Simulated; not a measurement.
# BeGe (triplet): from Hartree-Fock to the top rungs at distance Ge1–Be2 = 7.443 Å, cc-pVDZ

How much of the correlation energy of BeGe (triplet) does each wave-function method recover here?

The runs use an electronic-structure code, Gaussian basis; cc-pVDZ, core rule «outside noble gas», up to 15 orbitals frozen.

The runs, in order: UHF; CCSD(T) on ROHF; CCSD(T) on UHF; BCCD(T) on ROHF; CISD as a restricted active space (open shells left free, so some higher excitations enter); CCSDT(Q) on ROHF; CCSDT(Q) on UHF; CASSCF and MRCISD+Q, 4 electrons in 4 orbitals; CASSCF and NEVPT2, 4 electrons in 4 orbitals; CASSCF and MRCISD+Q, 6 electrons in 8 orbitals; CASSCF and NEVPT2, 6 electrons in 8 orbitals; Full CI.

22 further runs of the same task are left out: 4 for a known fault of the program, 15 that didn't finish, 3 set aside as unsound or not needed. Runs told in other sessions of the task aren't counted.

**1. The geometry**

The geometry derives from a PBE0/def2-TZVP stationary point (not a proven minimum). One bond is set to the value named and the two fragments are kept rigid. No spin-orbit coupling is included. The filled d shell of Ge may be among the frozen orbitals whatever the setting's name suggests.

2 atoms, charge 0, spin multiplicity 3.

Atoms are counted from 1 here; the program's logs count them from 0.

No contacts short enough for the rule that draws bonds.

In the tables R marks a restricted open-shell determinant and U an unrestricted one; 'pair' is the active space of 4 electrons in 4 orbitals; 'valence' is the active space of 6 electrons in 8 orbitals; energies count from the table's Hartree-Fock row.

**2. UHF**

in.yaml reads:

```yaml
crystal:
  periodic: [false, false, false]
  atoms:
    - {symbol: Ge, position_ang: [0.000000, 0.000000, 0.000000]}
    - {symbol: Be, position_ang: [0.000000, 0.000000, 7.443000]}
basis:
  gaussian: {orbitals: cc-pVDZ}
magnetization: {spin_polarized: true, initial_magnetization: 2}
hamiltonian: {xc: hf}
output: {orbitals: {seedname: orbitals}}
```

On the command line:

```sh
$ dft run in.yaml --threads 1 --pin off --events-out ev --progress --plain --max-ram 2393MiB
```

Output:

```text
Functional definition: HF
  name "HF"
  cite "Fock, Z. Phys. 61, 126 (1930) doi:10.1007/BF01340294"
  parent pbe
  exchange = exact_x
  correlation = 0
459 factors; integrals over basis functions are off by at most 1.7e-4 eV
mean field evaluation 1: about -56867.8883 eV, gradient 3.7e0 eV
mean field evaluation 2: about -56867.8889 eV, gradient 3.7e0 eV
mean field evaluation 4: about -56868.0955 eV, gradient 2.0e-1 eV
mean field evaluation 8: about -56868.0964 eV, gradient 7.6e-2 eV
mean field evaluation 16: about -56868.0966 eV, gradient 8.2e-5 eV
mean field evaluation 32: about -56868.1041 eV, gradient 2.7e-3 eV
mean field evaluation 64: about -56868.1023 eV, gradient 1.6e-1 eV
mean field evaluation 96: about -56868.1013 eV, gradient 1.0e-1 eV
mean field evaluation 128: about -56868.1041 eV, gradient 1.6e-3 eV
mean field evaluation 160: about -56868.1042 eV, gradient 4.6e-4 eV
mean field evaluation 192: about -56868.1041 eV, gradient 1.2e-3 eV
mean field evaluation 224: about -56863.7220 eV, gradient 5.1e0 eV
mean field evaluation 256: about -56863.7104 eV, gradient 5.2e0 eV
mean field evaluation 288: about -56863.7192 eV, gradient 5.1e0 eV
mean field evaluation 320: about -56868.1037 eV, gradient 2.0e-2 eV
mean field evaluation 352: about -56868.1028 eV, gradient 1.6e-1 eV
mean field evaluation 384: about -56868.1038 eV, gradient 2.7e-2 eV
mean field evaluation 416: about -56868.1038 eV, gradient 8.9e-4 eV
mean field evaluation 448: about -56868.1039 eV, gradient 3.0e-4 eV
mean field -56868.10419307 eV, -2089.8642825097 hartree, gradient 1.8e-6 eV, S^2 2.130803; 9 other end points of the search recorded, 0 dependent functions left out
reference -56868.10419307 eV, -2089.8642825097 hartree; 19, 17 occupied and 22, 24 virtual orbitals, 459 factors
Total energy: -56868.10419307 eV, -2089.8642825097 hartree
```

Run time: 4.1 s. Hardware: 1 thread of Arm Neoverse V1, shared host.

From the report: ⟨S²⟩ of the determinant 2.131 (pure triplet: 2.00).

**3. CCSD(T) on ROHF**

in.yaml reads:

```yaml
crystal:
  periodic: [false, false, false]
  atoms:
    - {symbol: Ge, position_ang: [0.000000, 0.000000, 0.000000]}
    - {symbol: Be, position_ang: [0.000000, 0.000000, 7.443000]}
basis:
  gaussian: {orbitals: cc-pVDZ}
magnetization: {spin_polarized: false, initial_magnetization: 2}
correlation: {method: ccsd_t, electrons: outside_noble_gas}
output: {forces: true}
```

Same command.

Output, cut to the lines that bear on the results:

```text
Functional definition: HF
  name "HF"
  cite "Fock, Z. Phys. 61, 126 (1930) doi:10.1007/BF01340294"
  parent pbe
[...]
459 factors; integrals over basis functions are off by at most 1.7e-4 eV
[...]
mean field -56868.00347420 eV, -2089.8605811596 hartree, gradient 1.8e-11 eV, S^2 2.000000; 13 other end points of the search recorded, 0 dependent functions left out
[...]
determinant -56868.00347420 eV, -2089.8605811596 hartree, with singles and doubles -56870.82775004 eV, -2089.9643713825 hartree
determinant -56868.00335214 eV, -2089.8605766739 hartree, with singles and doubles -56870.82758688 eV, -2089.9643653864 hartree
determinant -56864.77390193 eV, -2089.7418965677 hartree, with singles and doubles -56866.96521679 eV, -2089.8224259036 hartree
determinant -56864.77321326 eV, -2089.7418712598 hartree, with singles and doubles -56866.96421547 eV, -2089.8223891056 hartree
[...]
determinant -56868.00335214 eV, -2089.8605766739 hartree, with singles and doubles -56870.82814277 eV, -2089.9643858151 hartree
15 core orbitals not correlated: weight in the atoms' cores, before any rotation towards them, 1.000 or more for the frozen orbitals, at most 0.000 for the correlated occupied ones
reference -56868.00347420 eV, -2089.8605811596 hartree; 4, 2 occupied and 22, 24 virtual orbitals, 459 factors
second order -1.81824873 eV of doubles, -0.05277597 eV of singles
cycle   1  -2.82483352 eV  change   -1.8e-7 eV  update   2.0e-6
[...]
cycle   7  -2.82483519 eV  change   2.8e-10 eV  update  6.3e-10
perturbative correction -0.02147114 eV, -0.0007890497 hartree
[...]
Total energy: -56870.84978052 eV, -2089.9651809876 hartree
Atom 0 at     0.000000     0.000000     0.000000 Å, force     0.000000     0.000000     0.000910 eV/Å
Atom 1 at     0.000000     0.000000     7.443000 Å, force    -0.000000    -0.000000    -0.000910 eV/Å
Dipole moment:    -0.000000    -0.000000    -0.002949 e Å
```

Wall time 11 s (1 thread of Arm Neoverse V1, shared host).

From the report: correlation -2.8463 eV; T1 0.018; largest double amplitude 0.15.

**4. CCSD(T) on UHF**

in.yaml, as its differences from that of step 3:

```diff
@@ -7,3 +7,3 @@
   gaussian: {orbitals: cc-pVDZ}
-magnetization: {spin_polarized: false, initial_magnetization: 2}
+magnetization: {spin_polarized: true, initial_magnetization: 2}
 correlation: {method: ccsd_t, electrons: outside_noble_gas}
```

The command is unchanged.

Output, cut to the lines that bear on the results:

```text
Functional definition: HF
  name "HF"
  cite "Fock, Z. Phys. 61, 126 (1930) doi:10.1007/BF01340294"
  parent pbe
[...]
459 factors; integrals over basis functions are off by at most 1.7e-4 eV
[...]
mean field -56868.10419307 eV, -2089.8642825097 hartree, gradient 1.3e-11 eV, S^2 2.130803; 34 other end points of the search recorded, 0 dependent functions left out
determinant -56868.10419307 eV, -2089.8642825097 hartree, with singles and doubles -56870.83339847 eV, -2089.9645789583 hartree
determinant -56868.10411688 eV, -2089.8642797101 hartree, with singles and doubles -56870.83354623 eV, -2089.9645843884 hartree
determinant -56868.10411223 eV, -2089.8642795389 hartree, with singles and doubles -56870.83349107 eV, -2089.9645823615 hartree
determinant -56868.10403936 eV, -2089.8642768612 hartree, with singles and doubles -56870.83354260 eV, -2089.9645842552 hartree
[...]
determinant -56868.09645452 eV, -2089.8639981232 hartree, with singles and doubles -56870.83953484 eV, -2089.9648044657 hartree
15 core orbitals not correlated: weight in the atoms' cores, before any rotation towards them, 1.000 or more for the frozen orbitals, at most 0.000 for the correlated occupied ones
reference -56868.09645452 eV, -2089.8639981233 hartree; 4, 2 occupied and 22, 24 virtual orbitals, 459 factors
second order -1.79051581 eV of doubles, -0.00000000 eV of singles
cycle   1  -2.74308017 eV  change    1.5e-7 eV  update   2.3e-5
[...]
cycle   5  -2.74308173 eV  change    7.4e-8 eV  update   5.8e-7
perturbative correction -0.01950101 eV, -0.0007166488 hartree
[...]
Total energy: -56870.85903726 eV, -2089.9655211664 hartree
Atom 0 at     0.000000     0.000000     0.000000 Å, force    -0.000000    -0.000000     0.000567 eV/Å
Atom 1 at     0.000000     0.000000     7.443000 Å, force     0.000000     0.000000    -0.000567 eV/Å
Dipole moment:    -0.000000     0.000000     0.005235 e Å
```

It took 21 s on 1 thread of Arm Neoverse V1, shared host.

From the report: ⟨S²⟩ of the determinant 2.009 (pure triplet: 2.00); correlation -2.7626 eV; T1 0.011; largest double amplitude 0.15.

**5. BCCD(T) on ROHF**

in.yaml reads:

```yaml
crystal:
  periodic: [false, false, false]
  atoms:
    - {symbol: Ge, position_ang: [0.000000, 0.000000, 0.000000]}
    - {symbol: Be, position_ang: [0.000000, 0.000000, 7.443000]}
basis:
  gaussian: {orbitals: cc-pVDZ}
magnetization: {spin_polarized: false, initial_magnetization: 2}
correlation: {method: bccd_t, electrons: outside_noble_gas}
```

The command is unchanged.

Output, cut to the lines that bear on the results:

```text
Functional definition: HF
  name "HF"
  cite "Fock, Z. Phys. 61, 126 (1930) doi:10.1007/BF01340294"
  parent pbe
[...]
459 factors; integrals over basis functions are off by at most 1.7e-4 eV
[...]
mean field -56868.00347420 eV, -2089.8605811596 hartree, gradient 1.8e-11 eV, S^2 2.000000; 13 other end points of the search recorded, 0 dependent functions left out
[...]
determinant -56868.00347420 eV, -2089.8605811596 hartree, with singles and doubles -56870.82775004 eV, -2089.9643713825 hartree
determinant -56868.00335214 eV, -2089.8605766739 hartree, with singles and doubles -56870.82758688 eV, -2089.9643653864 hartree
determinant -56864.77390193 eV, -2089.7418965677 hartree, with singles and doubles -56866.96521679 eV, -2089.8224259036 hartree
determinant -56864.77321326 eV, -2089.7418712598 hartree, with singles and doubles -56866.96421547 eV, -2089.8223891056 hartree
[...]
determinant -56864.75844356 eV, -2089.7413284833 hartree, with singles and doubles -56866.95359088 eV, -2089.8219986594 hartree
determinant -56868.00347420 eV, -2089.8605811596 hartree, with singles and doubles -56870.82830753 eV, -2089.9643918698 hartree
determinant -56868.00335214 eV, -2089.8605766739 hartree, with singles and doubles -56870.82814277 eV, -2089.9643858151 hartree
15 core orbitals not correlated: weight in the atoms' cores, before any rotation towards them, 1.000 or more for the frozen orbitals, at most 0.000 for the correlated occupied ones
reference -56868.00347420 eV, -2089.8605811596 hartree; 4, 2 occupied and 22, 24 virtual orbitals, 459 factors
second order -1.81824873 eV of doubles, -0.05277597 eV of singles
cycle   1  -2.82735309 eV  change   -2.5e-3 eV  update   1.4e-3
[...]
cycle   7  -2.82601684 eV  change    1.1e-6 eV  update   4.6e-7
perturbative correction -0.02042965 eV, -0.0007507756 hartree
Total energy: -56870.84992069 eV, -2089.9651861387 hartree
```

It took 10 s on 1 thread of Arm Neoverse V1, shared host.

From the report: correlation -2.8464 eV; largest double amplitude 0.15.

**6. CISD as a restricted active space (open shells left free, so some higher excitations enter)**

in.yaml, as its differences from that of step 5:

```diff
@@ -8,2 +8,2 @@
 magnetization: {spin_polarized: false, initial_magnetization: 2}
-correlation: {method: bccd_t, electrons: outside_noble_gas}
+correlation: {active_space: {ras: {orbitals: [2, 2, 22], electrons: 6, max_holes: 2, max_particles: 2}, fixed_orbitals: true}}
```

Launched as before.

Output:

```text
Functional definition: HF
  name "HF"
  cite "Fock, Z. Phys. 61, 126 (1930) doi:10.1007/BF01340294"
  parent pbe
  exchange = exact_x
  correlation = 0
459 factors; integrals over basis functions are off by at most 1.7e-4 eV
mean field evaluation 1: about -56867.8199 eV, gradient 3.3e0 eV
mean field evaluation 2: about -56867.8200 eV, gradient 3.3e0 eV
mean field evaluation 4: about -56868.0026 eV, gradient 2.7e-1 eV
mean field evaluation 8: about -56868.0035 eV, gradient 1.2e-6 eV
mean field evaluation 16: about -56868.0034 eV, gradient 1.1e-1 eV
mean field evaluation 32: about -56868.0034 eV, gradient 1.4e-3 eV
mean field -56868.00347420 eV, -2089.8605811596 hartree, gradient 1.8e-11 eV, S^2 2.000000; 7 other end points of the search recorded, 0 dependent functions left out
reference -56868.00347420 eV, -2089.8605811596 hartree; 19, 17 occupied and 22, 24 virtual orbitals, 459 factors
state -56870.63539582 eV, -2089.9573024952 hartree
Total energy: -56870.63539582 eV, -2089.9573024952 hartree
```

Run time: 1.9 s. Hardware: 1 thread of Arm Neoverse V1, shared host.

From the report: 5,296 determinants.

**7. CCSDT(Q) on ROHF**

in.yaml, as its differences from that of step 6:

```diff
@@ -8,2 +8,2 @@
 magnetization: {spin_polarized: false, initial_magnetization: 2}
-correlation: {active_space: {ras: {orbitals: [2, 2, 22], electrons: 6, max_holes: 2, max_particles: 2}, fixed_orbitals: true}}
+correlation: {method: ccsdt_q, electrons: outside_noble_gas}
```

Same command.

Output, cut to the lines that bear on the results:

```text
Functional definition: HF
  name "HF"
  cite "Fock, Z. Phys. 61, 126 (1930) doi:10.1007/BF01340294"
  parent pbe
[...]
710 factors; integrals over basis functions are off by at most 1.1e-7 eV
[...]
mean field -56868.00347537 eV, -2089.8605812025 hartree, gradient 2.4e-6 eV, S^2 2.000000; 13 other end points of the search recorded, 0 dependent functions left out
[...]
determinant -56868.00347537 eV, -2089.8605812025 hartree, with singles and doubles -56870.82782339 eV, -2089.9643740780 hartree
determinant -56868.00335254 eV, -2089.8605766887 hartree, with singles and doubles -56870.82765930 eV, -2089.9643680476 hartree
determinant -56864.77399184 eV, -2089.7418998721 hartree, with singles and doubles -56866.96532213 eV, -2089.8224297748 hartree
determinant -56864.77330254 eV, -2089.7418745405 hartree, with singles and doubles -56866.96430055 eV, -2089.8223922325 hartree
[...]
determinant -56864.75854014 eV, -2089.7413320326 hartree, with singles and doubles -56866.95368170 eV, -2089.8220019969 hartree
determinant -56868.00347537 eV, -2089.8605812025 hartree, with singles and doubles -56870.82838088 eV, -2089.9643945652 hartree
determinant -56868.00335254 eV, -2089.8605766887 hartree, with singles and doubles -56870.82821486 eV, -2089.9643884641 hartree
15 core orbitals not correlated: weight in the atoms' cores, before any rotation towards them, 1.000 or more for the frozen orbitals, at most 0.000 for the correlated occupied ones
reference -56868.00347537 eV, -2089.8605812025 hartree; 4, 2 occupied and 22, 24 virtual orbitals, 710 factors
second order -1.81830168 eV of doubles, -0.05277599 eV of singles
cycle   1  -2.43993264 eV  change   -5.7e-1 eV  update   9.1e-2
[...]
cycle  12  -2.85410292 eV  change   -1.9e-7 eV  update   4.5e-7
perturbative correction -0.00071925 eV, -0.0000264320 hartree
Total energy: -56870.85829753 eV, -2089.9654939821 hartree
```

Run time: 20 s. Hardware: 1 thread of Arm Neoverse V1, shared host.

From the report: correlation -2.8548 eV; T1 0.018; largest double amplitude 0.15.

**8. CCSDT(Q) on UHF**

in.yaml, as its differences from that of step 7:

```diff
@@ -7,3 +7,3 @@
   gaussian: {orbitals: cc-pVDZ}
-magnetization: {spin_polarized: false, initial_magnetization: 2}
+magnetization: {spin_polarized: true, initial_magnetization: 2}
 correlation: {method: ccsdt_q, electrons: outside_noble_gas}
```

Same command.

Output, cut to the lines that bear on the results:

```text
Functional definition: HF
  name "HF"
  cite "Fock, Z. Phys. 61, 126 (1930) doi:10.1007/BF01340294"
  parent pbe
[...]
710 factors; integrals over basis functions are off by at most 1.1e-7 eV
[...]
mean field -56868.10420300 eV, -2089.8642828749 hartree, gradient 2.5e-6 eV, S^2 2.130873; 32 other end points of the search recorded, 0 dependent functions left out
determinant -56868.10420300 eV, -2089.8642828749 hartree, with singles and doubles -56870.83347141 eV, -2089.9645816390 hartree
determinant -56868.10412907 eV, -2089.8642801579 hartree, with singles and doubles -56870.83354183 eV, -2089.9645842269 hartree
determinant -56868.10404998 eV, -2089.8642772514 hartree, with singles and doubles -56870.83361708 eV, -2089.9645869923 hartree
determinant -56868.10387212 eV, -2089.8642707152 hartree, with singles and doubles -56870.83360806 eV, -2089.9645866606 hartree
[...]
determinant -56868.10404998 eV, -2089.8642772514 hartree, with singles and doubles -56870.83968291 eV, -2089.9648099072 hartree
determinant -56868.10387212 eV, -2089.8642707152 hartree, with singles and doubles -56870.83968681 eV, -2089.9648100506 hartree
determinant -56868.09656869 eV, -2089.8640023190 hartree, with singles and doubles -56870.83977534 eV, -2089.9648133042 hartree
15 core orbitals not correlated: weight in the atoms' cores, before any rotation towards them, 1.000 or more for the frozen orbitals, at most 0.000 for the correlated occupied ones
reference -56868.09656869 eV, -2089.8640023190 hartree; 4, 2 occupied and 22, 24 virtual orbitals, 710 factors
second order -1.79057438 eV of doubles, -0.00000000 eV of singles
cycle   1  -2.35063001 eV  change   -5.6e-1 eV  update   9.1e-2
[...]
cycle  12  -2.76997666 eV  change   -1.1e-7 eV  update   4.9e-7
perturbative correction -0.00069673 eV, -0.0000256044 hartree
Total energy: -56870.86724208 eV, -2089.9658226883 hartree
```

Run time: 29 s. Hardware: 1 thread of Arm Neoverse V1, shared host.

From the report: ⟨S²⟩ of the determinant 2.009 (pure triplet: 2.00); correlation -2.7707 eV; T1 0.011; largest double amplitude 0.15.

**9. CASSCF and MRCISD+Q, 4 electrons in 4 orbitals**

in.yaml reads:

```yaml
crystal:
  periodic: [false, false, false]
  atoms:
    - {symbol: Ge, position_ang: [0.000000, 0.000000, 0.000000]}
    - {symbol: Be, position_ang: [0.000000, 0.000000, 7.443000]}
basis:
  gaussian: {orbitals: cc-pVDZ}
magnetization: {spin_polarized: false, initial_magnetization: 2}
correlation: {method: fic_mrcisd_q, electrons: outside_noble_gas, active_space: {window: {electrons: 4, orbitals: 4}}}
```

Launched as before.

Output, cut to the lines that bear on the results:

```text
Functional definition: HF
  name "HF"
  cite "Fock, Z. Phys. 61, 126 (1930) doi:10.1007/BF01340294"
  parent pbe
[...]
459 factors; integrals over basis functions are off by at most 1.7e-4 eV
[...]
mean field -56868.00347420 eV, -2089.8605811596 hartree, gradient 2.0e-6 eV, S^2 2.000000; 7 other end points of the search recorded, 0 dependent functions left out
reference -56868.00347420 eV, -2089.8605811596 hartree; 19, 17 occupied and 22, 24 virtual orbitals, 459 factors
state -56868.48527953 eV, -2089.8782871789 hartree
contracted CI cycle   1: correlation 0.00000000 eV, 0.0000000000 hartree, residual 7.78e0 eV
contracted CI cycle   2: correlation -2.02384041 eV, -0.0743747634 hartree, residual 1.65e0 eV
contracted CI cycle   3: correlation -2.17456231 eV, -0.0799136910 hartree, residual 7.02e-1 eV
contracted CI cycle   4: correlation -2.19492670 eV, -0.0806620685 hartree, residual 1.80e-1 eV
[...]
contracted CI cycle   2: correlation -2.02417296 eV, -0.0743869841 hartree, residual 1.65e0 eV
contracted CI cycle   3: correlation -2.17494991 eV, -0.0799279351 hartree, residual 7.02e-1 eV
contracted CI cycle   4: correlation -2.19533085 eV, -0.0806769207 hartree, residual 1.80e-1 eV
contracted CI cycle   5: correlation -2.19677111 eV, -0.0807298494 hartree, residual 4.83e-2 eV
contracted CI cycle   6: correlation -2.19685844 eV, -0.0807330585 hartree, residual 9.89e-3 eV
contracted CI cycle   7: correlation -2.19686146 eV, -0.0807331695 hartree, residual 1.60e-3 eV
contracted CI cycle   8: correlation -2.19686155 eV, -0.0807331728 hartree, residual 4.97e-4 eV
state -56868.48499441 eV, -2089.8782767011 hartree; corrected -56870.90667304 eV, -2089.9672717491 hartree
state -56868.33573102 eV, -2089.8727913725 hartree; corrected -56870.97553013 eV, -2089.9698022004 hartree
WARN: the results are in doubt because another end's mean lies 0.150 eV lower, and its corrected mean 0.069 eV higher
Total energy: -56870.97553013 eV, -2089.9698022004 hartree
In doubt: another end's mean lies 0.150 eV lower, and its corrected mean 0.069 eV higher
```

It took 8 s on 1 thread of Arm Neoverse V1, shared host.

From the report: 8 determinants; active occupations 1.97, 1.00, 1.00, 0.03. Mind the lines of doubt at the end of the log.

**10. CASSCF and NEVPT2, 4 electrons in 4 orbitals**

in.yaml, as its differences from that of step 9:

```diff
@@ -8,2 +8,2 @@
 magnetization: {spin_polarized: false, initial_magnetization: 2}
-correlation: {method: fic_mrcisd_q, electrons: outside_noble_gas, active_space: {window: {electrons: 4, orbitals: 4}}}
+correlation: {method: sc_nevpt2, electrons: outside_noble_gas, active_space: {window: {electrons: 4, orbitals: 4}}}
```

Launched as before.

Output, cut to the lines that bear on the results:

```text
Functional definition: HF
  name "HF"
  cite "Fock, Z. Phys. 61, 126 (1930) doi:10.1007/BF01340294"
  parent pbe
[...]
459 factors; integrals over basis functions are off by at most 1.7e-4 eV
[...]
mean field -56868.00347420 eV, -2089.8605811596 hartree, gradient 2.0e-6 eV, S^2 2.000000; 7 other end points of the search recorded, 0 dependent functions left out
reference -56868.00347420 eV, -2089.8605811596 hartree; 19, 17 occupied and 22, 24 virtual orbitals, 459 factors
state -56868.48527953 eV, -2089.8782871789 hartree
state -56868.48527953 eV, -2089.8782871789 hartree; corrected -56869.96510758 eV, -2089.9326698567 hartree
state -56868.33573102 eV, -2089.8727913725 hartree
state -56868.33573102 eV, -2089.8727913725 hartree; corrected -56870.02180392 eV, -2089.9347534088 hartree
state -56868.33573102 eV, -2089.8727913725 hartree; corrected -56870.02180392 eV, -2089.9347534088 hartree
state -56868.48499441 eV, -2089.8782767011 hartree
state -56868.48499441 eV, -2089.8782767011 hartree; corrected -56869.96502909 eV, -2089.9326669721 hartree
state -56868.33573102 eV, -2089.8727913725 hartree; corrected -56870.02180392 eV, -2089.9347534088 hartree
WARN: the results are in doubt because another end's mean lies 0.150 eV lower, and its corrected mean 0.057 eV higher
Total energy: -56870.02180392 eV, -2089.9347534088 hartree
In doubt: another end's mean lies 0.150 eV lower, and its corrected mean 0.057 eV higher
```

Wall time 7.5 s (1 thread of Arm Neoverse V1, shared host).

From the report: 8 determinants; active occupations 1.97, 1.00, 1.00, 0.03. The program marks this result as in doubt; its last lines say why.

(Continued in part 2 of 2.)
